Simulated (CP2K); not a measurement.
# TePb2S (R-3m) in CP2K: reference runs, part 2 of 3

CP2K 2026.2. Earlier steps stand in the parts before.

## (4) Single point, PBE, 30.42 Å³/atom (volume scaled by 0.98)

The input, tepb2s_eos.inp:

```
&GLOBAL
  PROJECT tepb2s_eos
  RUN_TYPE ENERGY_FORCE
  PRINT_LEVEL LOW
&END GLOBAL
&FORCE_EVAL
  METHOD QS
  STRESS_TENSOR ANALYTICAL
  &DFT
    BASIS_SET_FILE_NAME BASIS_MOLOPT_UZH
    POTENTIAL_FILE_NAME POTENTIAL_UZH
    WFN_RESTART_FILE_NAME previous-RESTART.kp
    &MGRID
      CUTOFF 450
      REL_CUTOFF 60
      NGRIDS 4
    &END MGRID
    &QS
      METHOD GPW
      EPS_DEFAULT 1.0E-10
    &END QS
    &KPOINTS
      SCHEME MONKHORST-PACK 7 7 7
      GAMMA_CENTERED T
      SYMMETRY T
      SYMMETRY_BACKEND SPGLIB
    &END KPOINTS
    &SCF
      SCF_GUESS RESTART
      EPS_SCF 1.0E-6
      MAX_SCF 100
      ADDED_MOS 14
      CHOLESKY OFF
      EPS_EIGVAL 1.0E-7
      &DIAGONALIZATION ON
        ALGORITHM STANDARD
      &END DIAGONALIZATION
      &MIXING ON
        METHOD BROYDEN_MIXING
        ALPHA 0.4
        BETA 1.5
        NBUFFER 8
      &END MIXING
      &SMEAR ON
        METHOD FERMI_DIRAC
        ELECTRONIC_TEMPERATURE 580.23
      &END SMEAR
    &END SCF
    &XC
      &XC_FUNCTIONAL
        &GGA_X_PBE
        &END GGA_X_PBE
        &GGA_C_PBE
        &END GGA_C_PBE
      &END XC_FUNCTIONAL
    &END XC
    &PRINT
      &KPOINTS ON
      &END KPOINTS
      &MULLIKEN ON
      &END MULLIKEN
      &MO ON
        ENERGIES T
        OCCUPATION_NUMBERS T
        &EACH
          QS_SCF 0
        &END EACH
        ADD_LAST NUMERIC
      &END MO
    &END PRINT
  &END DFT
  &SUBSYS
    &CELL
      A 4.4141260667 0.0000000000 0.0000000000
      B 2.2070630334 3.8227453093 0.0000000000
      C 0.0000000000 -2.5484968729 7.2111660334
      PERIODIC XYZ
    &END CELL
    &COORD
      Pb  2.2070630334 1.2742484364 1.6234930761
      Pb  4.4141260667 -0.0000000000 5.5876729573
      Te  2.2070630333 -1.2742484364 3.6055830167
      S   0.0000000000 0.0000000000 0.0000000000
    &END COORD
    &KIND Pb
      BASIS_SET TZVP-MOLOPT-PBE-GTH-q4
      POTENTIAL GTH-PBE-q4
    &END KIND
    &KIND Te
      BASIS_SET TZVP-MOLOPT-PBE-GTH-q6
      POTENTIAL GTH-PBE-q6
    &END KIND
    &KIND S
      BASIS_SET TZVP-MOLOPT-PBE-GTH-q6
      POTENTIAL GTH-PBE-q6
    &END KIND
    &PRINT
      &ATOMIC_COORDINATES ON
      &END ATOMIC_COORDINATES
      &CELL ON
      &END CELL
    &END PRINT
  &END SUBSYS
  &PRINT
    &FORCES ON
    &END FORCES
    &STRESS_TENSOR ON
    &END STRESS_TENSOR
  &END PRINT
&END FORCE_EVAL
```

The run is started by

```
$ OMP_NUM_THREADS=1 mpirun -n 3 cp2k.psmp -i tepb2s_eos.inp -o tepb2s_eos.out
```

Wall time 21 s (3 MPI ranks of Arm Neoverse N1, shared host).

The run converged. Its results:

| Property | Result |
| --- | --- |
| Free energy | -694.3435 eV |
| Pressure | 1.5 GPa |
| Largest force | 0.026 eV/Å |
| Band gap on the k mesh | 0.58 eV, direct |
| Mulliken charges | Pb +0.68; Te -0.58; S -0.78 e |

Caveat: Mulliken charges move with the basis; with these potentials and basis sets, volumes of gold and of layered tellurides can stand 1.5 % and more from those of plane-wave programs; spin-orbit coupling is left out, which as a rule narrows the gap of such compounds by several tenths of an eV; an odd mesh through Γ misses points on the zone boundary, where band edges often lie; the basis of atomic orbitals isn't converged, which shifts pressures, moduli and gaps.

## (5) Single point, PBE, 31.66 Å³/atom (volume scaled by 1.02)

tepb2s_eos.inp: that of step 4 with these lines changed.

```diff
@@ -73,5 +73,5 @@
     &CELL
-      A 4.4141260667 0.0000000000 0.0000000000
-      B 2.2070630334 3.8227453093 0.0000000000
-      C 0.0000000000 -2.5484968729 7.2111660334
+      A 4.4733831520 0.0000000000 0.0000000000
+      B 2.2366915760 3.8740634504 0.0000000000
+      C 0.0000000000 -2.5827089670 7.3079717598
       PERIODIC XYZ
@@ -79,5 +79,5 @@
     &COORD
-      Pb  2.2070630334 1.2742484364 1.6234930761
-      Pb  4.4141260667 -0.0000000000 5.5876729573
-      Te  2.2070630333 -1.2742484364 3.6055830167
+      Pb  2.2366915760 1.2913544835 1.6452875301
+      Pb  4.4733831520 -0.0000000001 5.6626842297
+      Te  2.2366915760 -1.2913544835 3.6539858799
       S   0.0000000000 0.0000000000 0.0000000000
```

Potentials or basis: POTENTIAL_UZH Pb GTH-PBE-q4, Te GTH-PBE-q6, S GTH-PBE-q6; TZVP-MOLOPT-PBE-GTH basis.

The run is started by

```
$ OMP_NUM_THREADS=1 mpirun -n 3 cp2k.psmp -i tepb2s_eos.inp -o tepb2s_eos.out
```

tepb2s_eos.out:

```text

 CP2K| version string:                                       CP2K version 2026.2
 CP2K| Input file name                                            tepb2s_eos.inp

 GLOBAL| Force Environment number                                              1
 GLOBAL| Basis set file name                                    BASIS_MOLOPT_UZH
 GLOBAL| Potential file name                                       POTENTIAL_UZH
 GLOBAL| MM Potential file name                                     MM_POTENTIAL
 GLOBAL| Coordinate file name                                      __STD_INPUT__
 GLOBAL| Method name                                                        CP2K
 GLOBAL| Project name                                                 tepb2s_eos
 GLOBAL| Run type                                                   ENERGY_FORCE
 GLOBAL| FFT library                                                       FFTW3
[... 6 lines left out ...]
 GLOBAL| Total number of message passing processes                             3
 GLOBAL| Number of threads for this process                                    1
 GLOBAL| CPU model name                                                  UNKNOWN

 CELL| Volume [angstrom^3]:                                           126.648394
 CELL| Vector a [angstrom]:       4.473     0.000     0.000   |a| =     4.473383
 CELL| Vector b [angstrom]:       2.237     3.874     0.000   |b| =     4.473383
 CELL| Vector c [angstrom]:       0.000    -2.583     7.308   |c| =     7.750925
 CELL| Angle (b,c), alpha [degree]:                                   106.772419
 CELL| Angle (a,c), beta  [degree]:                                    90.000000
 CELL| Angle (a,b), gamma [degree]:                                    60.000000
 CELL| Numerically orthorhombic:                                              NO
 CELL| Periodicity                                                           XYZ

 CELL_REF| Volume [angstrom^3]:                                       126.648394
 CELL_REF| Vector a [angstrom     4.473     0.000     0.000   |a| =     4.473383
 CELL_REF| Vector b [angstrom     2.237     3.874     0.000   |b| =     4.473383
 CELL_REF| Vector c [angstrom     0.000    -2.583     7.308   |c| =     7.750925
 CELL_REF| Angle (b,c), alpha [degree]:                               106.772419
 CELL_REF| Angle (a,c), beta  [degree]:                                90.000000
 CELL_REF| Angle (a,b), gamma [degree]:                                60.000000
 CELL_REF| Numerically orthorhombic:                                          NO
 CELL_REF| Periodicity                                                       XYZ

[... 8 lines left out ...]
 TOTAL NUMBERS AND MAXIMUM NUMBERS
[... 156 lines left out ...]
 MO|      2              -0.256529              -6.980508               2.000000
 MO|      3              -0.182845              -4.975477               2.000000
 MO|      4              -0.139628              -3.799466               2.000000
 MO|      5              -0.025722              -0.699932               2.000000
 MO|      6               0.020049               0.545564               2.000000
[... 106 lines left out ...]
 MO|     23               0.585051              15.920035               0.000000
 MO|     24               0.616377              16.772461               0.000000
 MO| Sum:                                                              20.000000
 MO| E(Fermi):            0.138384 a.u.          3.765629 eV
 MO| Band gap:            0.163128 a.u.          4.438934 eV

 MO| EIGENVALUES AND OCCUPATION NUMBERS FOR K POINT 5
 MO|
 MO|  Index      Eigenvalue [a.u.]        Eigenvalue [eV]             Occupation
 MO|      1              -0.311489              -8.476055               2.000000
 MO|      2              -0.256496              -6.979604               2.000000
 MO|      3              -0.167742              -4.564494               2.000000
 MO|      4              -0.156762              -4.265699               2.000000
 MO|      5              -0.025353              -0.689891               2.000000
 MO|      6               0.027082               0.736931               2.000000
[... 286 lines left out ...]
 MO|     23               0.573861              15.615540               0.000000
 MO|     24               0.612237              16.659823               0.000000
 MO| Sum:                                                              20.000000
 MO| E(Fermi):            0.138384 a.u.          3.765629 eV

 [... the levels of further k-points ...]

 !-----------------------------------------------------------------------------!
                     Mulliken Population Analysis

 #  Atom  Element  Kind  Atomic population                           Net charge
       1     Pb       1          3.322582                              0.677418
       2     Pb       1          3.322583                              0.677417
       3     Te       2          6.579516                             -0.579516
       4     S        3          6.775319                             -0.775319
 # Total charge                             20.000000                 -0.000000

 !-----------------------------------------------------------------------------!

 ENERGY| Total FORCE_EVAL ( QS ) energy [hartree]            -25.517249428217003

 FORCES| Atomic forces [hartree/bohr]
 FORCES|   Atom     x               y               z               |f|
 FORCES|      1  1.13901428E-09  1.73325686E-07 -2.58792151E-05   2.58797955E-05
 FORCES|      2  1.99765773E-09 -1.79619433E-07  2.59033534E-05   2.59039763E-05
 FORCES|      3 -1.59244982E-09  2.36546208E-08  1.00370080E-07   1.03132099E-07
 FORCES|      4 -1.54658406E-09 -1.73612164E-08 -1.24485562E-07   1.25699876E-07
 FORCES| Sum    -2.36187560E-12 -3.42005077E-13  2.28492905E-11
 FORCES| Total atomic force                                       2.29735826E-11

 STRESS| Analytical stress tensor [bar]
 STRESS|                        x                   y                   z
 STRESS|      x       -3.94424500787E+03  -9.25327900704E-05  -1.55957114098E-03
 STRESS|      y       -9.25327900704E-05  -3.94423425429E+03   7.51058653812E-02
 STRESS|      z       -1.55957114098E-03   7.51058653812E-02  -3.82299381469E+03
 STRESS| 1/3 Trace                                            -3.90382435895E+03
 STRESS| Determinant                                          -5.94744151727E+10

 STRESS| Eigenvectors and eigenvalues of the analytical stress tensor [bar]
 STRESS|                        1                   2                   3
 STRESS| Eigenvalues  -3.94424500867E+03  -3.94423430004E+03  -3.82299376814E+03
 STRESS|      x           0.999963439057     -0.008551045793     -0.000012862781
 STRESS|      y           0.008551052121      0.999963247202      0.000619478316
 STRESS|      z           0.000007565121     -0.000619565657      0.999999808041
```

Wall time 31 s (3 MPI ranks of Arm Neoverse N1, shared host).

Results:

```yaml
Free_energy: -694.3597 eV
Pressure: -0.4 GPa
Band_gap_on_the_k_mesh: 0.68 eV, direct
Mulliken_charges: Pb +0.68; Te -0.58; S -0.78 e
```

Caveat: Mulliken charges move with the basis; with these potentials and basis sets, volumes of gold and of layered tellurides can stand 1.5 % and more from those of plane-wave programs; spin-orbit coupling is left out, which as a rule narrows the gap of such compounds by several tenths of an eV; an odd mesh through Γ misses points on the zone boundary, where band edges often lie; the basis of atomic orbitals isn't converged, which shifts pressures, moduli and gaps.

## (6) Single point, PBE, 29.80 Å³/atom (volume scaled by 0.96)

tepb2s_eos.inp: that of step 5 with these lines changed.

```diff
@@ -73,5 +73,5 @@
     &CELL
-      A 4.4733831520 0.0000000000 0.0000000000
-      B 2.2366915760 3.8740634504 0.0000000000
-      C 0.0000000000 -2.5827089670 7.3079717598
+      A 4.3838913777 0.0000000000 0.0000000000
+      B 2.1919456888 3.7965613005 0.0000000000
+      C 0.0000000000 -2.5310408670 7.1617729351
       PERIODIC XYZ
@@ -79,5 +79,5 @@
     &COORD
-      Pb  2.2366915760 1.2913544835 1.6452875301
-      Pb  4.4733831520 -0.0000000001 5.6626842297
-      Te  2.2366915760 -1.2913544835 3.6539858799
+      Pb  2.1919456888 1.2655204335 1.6123729115
+      Pb  4.3838913777 0.0000000000 5.5494000236
+      Te  2.1919456889 -1.2655204335 3.5808864676
       S   0.0000000000 0.0000000000 0.0000000000
```

Potentials or basis: POTENTIAL_UZH Pb GTH-PBE-q4, Te GTH-PBE-q6, S GTH-PBE-q6; TZVP-MOLOPT-PBE-GTH basis.

The run is started by

```
$ OMP_NUM_THREADS=1 mpirun -n 3 cp2k.psmp -i tepb2s_eos.inp -o tepb2s_eos.out
```

It took 34 s on 3 MPI ranks of Arm Neoverse N1, shared host.

Results (log left out):

| Item | Value |
| --- | --- |
| Free energy | -694.3118 eV |
| Pressure | 2.6 GPa |
| Largest force | 0.040 eV/Å |
| Band gap on the k mesh | 0.52 eV, direct |
| Mulliken charges | Pb +0.68; Te -0.58; S -0.79 e |

Caveat: Mulliken charges move with the basis; with these potentials and basis sets, volumes of gold and of layered tellurides can stand 1.5 % and more from those of plane-wave programs; spin-orbit coupling is left out, which as a rule narrows the gap of such compounds by several tenths of an eV; an odd mesh through Γ misses points on the zone boundary, where band edges often lie; the basis of atomic orbitals isn't converged, which shifts pressures, moduli and gaps.

## (7) Single point, PBE, 32.28 Å³/atom (volume scaled by 1.04)

tepb2s_eos.inp: that of step 6 with these lines changed.

```diff
@@ -73,5 +73,5 @@
     &CELL
-      A 4.3838913777 0.0000000000 0.0000000000
-      B 2.1919456888 3.7965613005 0.0000000000
-      C 0.0000000000 -2.5310408670 7.1617729351
+      A 4.5024319085 0.0000000000 0.0000000000
+      B 2.2512159542 3.8992204115 0.0000000000
+      C 0.0000000000 -2.5994802744 7.3554274516
       PERIODIC XYZ
@@ -79,5 +79,5 @@
     &COORD
-      Pb  2.1919456888 1.2655204335 1.6123729115
-      Pb  4.3838913777 0.0000000000 5.5494000236
-      Te  2.1919456889 -1.2655204335 3.5808864676
+      Pb  2.2512159542 1.2997401372 1.6559715147
+      Pb  4.5024319085 -0.0000000001 5.6994559369
+      Te  2.2512159543 -1.2997401372 3.6777137258
       S   0.0000000000 0.0000000000 0.0000000000
```

The run is started by

```
$ OMP_NUM_THREADS=1 mpirun -n 3 cp2k.psmp -i tepb2s_eos.inp -o tepb2s_eos.out
```

Run time: 30 s. Hardware: 3 MPI ranks of Arm Neoverse N1, shared host.

Results (log left out):

```
Free energy            : -694.3473 eV
Pressure               : -1.2 GPa
Largest force          : 0.009 eV/Å
Band gap on the k mesh : 0.72 eV, direct
Mulliken charges       : Pb +0.68; Te -0.58; S -0.77 e
```

Caveat: Mulliken charges move with the basis; with these potentials and basis sets, volumes of gold and of layered tellurides can stand 1.5 % and more from those of plane-wave programs; spin-orbit coupling is left out, which as a rule narrows the gap of such compounds by several tenths of an eV; an odd mesh through Γ misses points on the zone boundary, where band edges often lie; the basis of atomic orbitals isn't converged, which shifts pressures, moduli and gaps.

## (8) Single point, PBE, 29.18 Å³/atom (volume scaled by 0.94)

tepb2s_eos.inp: that of step 7 with these lines changed.

```diff
@@ -73,5 +73,5 @@
     &CELL
-      A 4.5024319085 0.0000000000 0.0000000000
-      B 2.2512159542 3.8992204115 0.0000000000
-      C 0.0000000000 -2.5994802744 7.3554274516
+      A 4.3532337916 0.0000000000 0.0000000000
+      B 2.1766168958 3.7700110521 0.0000000000
+      C 0.0000000000 -2.5133407014 7.1116889683
       PERIODIC XYZ
@@ -79,5 +79,5 @@
     &COORD
-      Pb  2.2512159542 1.2997401372 1.6559715147
-      Pb  4.5024319085 -0.0000000001 5.6994559369
-      Te  2.2512159543 -1.2997401372 3.6777137258
+      Pb  2.1766168958 1.2566703507 1.6010972076
+      Pb  4.3532337916 0.0000000000 5.5105917607
+      Te  2.1766168958 -1.2566703507 3.5558444842
       S   0.0000000000 0.0000000000 0.0000000000
```

The run is started by

```
$ OMP_NUM_THREADS=1 mpirun -n 3 cp2k.psmp -i tepb2s_eos.inp -o tepb2s_eos.out
```

It took 27 s on 3 MPI ranks of Arm Neoverse N1, shared host.

Results (log left out):

```yaml
Free_energy: -694.2620 eV
Pressure: 3.8 GPa
Largest_force: 0.056 eV/Å
Band_gap_on_the_k_mesh: 0.46 eV, direct
Mulliken_charges: Pb +0.68; Te -0.58; S -0.79 e
```

Caveat: Mulliken charges move with the basis; with these potentials and basis sets, volumes of gold and of layered tellurides can stand 1.5 % and more from those of plane-wave programs; spin-orbit coupling is left out, which as a rule narrows the gap of such compounds by several tenths of an eV; an odd mesh through Γ misses points on the zone boundary, where band edges often lie; the basis of atomic orbitals isn't converged, which shifts pressures, moduli and gaps.

## (9) Single point, PBE, 32.90 Å³/atom (volume scaled by 1.06)

tepb2s_eos.inp: that of step 8 with these lines changed.

```diff
@@ -73,5 +73,5 @@
     &CELL
-      A 4.3532337916 0.0000000000 0.0000000000
-      B 2.1766168958 3.7700110521 0.0000000000
-      C 0.0000000000 -2.5133407014 7.1116889683
+      A 4.5311105919 0.0000000000 0.0000000000
+      B 2.2655552960 3.9240568799 0.0000000000
+      C 0.0000000000 -2.6160379200 7.4022785712
       PERIODIC XYZ
@@ -79,5 +79,5 @@
     &COORD
-      Pb  2.1766168958 1.2566703507 1.6010972076
-      Pb  4.3532337916 0.0000000000 5.5105917607
-      Te  2.1766168958 -1.2566703507 3.5558444842
+      Pb  2.2655552960 1.3080189600 1.6665193884
+      Pb  4.5311105919 -0.0000000001 5.7357591828
+      Te  2.2655552960 -1.3080189600 3.7011392856
       S   0.0000000000 0.0000000000 0.0000000000
```

Potentials or basis: POTENTIAL_UZH Pb GTH-PBE-q4, Te GTH-PBE-q6, S GTH-PBE-q6; TZVP-MOLOPT-PBE-GTH basis.

The run is started by

```
$ OMP_NUM_THREADS=1 mpirun -n 3 cp2k.psmp -i tepb2s_eos.inp -o tepb2s_eos.out
```

Run time: 32 s. Hardware: 3 MPI ranks of Arm Neoverse N1, shared host.

It converged, with:

```
Free energy            : -694.3231 eV
Pressure               : -1.9 GPa
Largest force          : 0.019 eV/Å
Band gap on the k mesh : 0.76 eV, direct
Mulliken charges       : Pb +0.67; Te -0.58; S -0.77 e
```

Caveat: Mulliken charges move with the basis; with these potentials and basis sets, volumes of gold and of layered tellurides can stand 1.5 % and more from those of plane-wave programs; spin-orbit coupling is left out, which as a rule narrows the gap of such compounds by several tenths of an eV; an odd mesh through Γ misses points on the zone boundary, where band edges often lie; the basis of atomic orbitals isn't converged, which shifts pressures, moduli and gaps.

## (10) Equation of state, PBE

Potentials or basis: POTENTIAL_UZH Pb GTH-PBE-q4, Te GTH-PBE-q6, S GTH-PBE-q6; TZVP-MOLOPT-PBE-GTH basis.

No new run: the results of the series are fitted here.

What came out:

```
Equilibrium volume                        : 31.38 Å³/atom
Bulk modulus at fixed shape and positions : 45 GPa
Pressure derivative of the bulk modulus   : 4.5
```

Energy against volume, from the lowest point:
| volume (Å³/atom) | energy (meV/atom) |
| --- | --- |
| 29.179 | 24.43 |
| 29.800 | 11.96 |
| 30.420 | 4.03 |
| 31.041 | 0.19 |
| 31.662 | 0.00 |
| 32.283 | 3.10 |
| 32.904 | 9.13 |

Caveat: with these potentials and basis sets, volumes of gold and of layered tellurides can stand 1.5 % and more from those of plane-wave programs; the cell was scaled at fixed shape and fractional positions, which overstates the stiffness of a crystal with free parameters, most of all of layers and chains; the basis of atomic orbitals isn't converged, which shifts pressures, moduli and gaps. The run has no spin-orbit coupling, so splittings on Pb, Te are missing.

(Continued in part 3 of 3.)
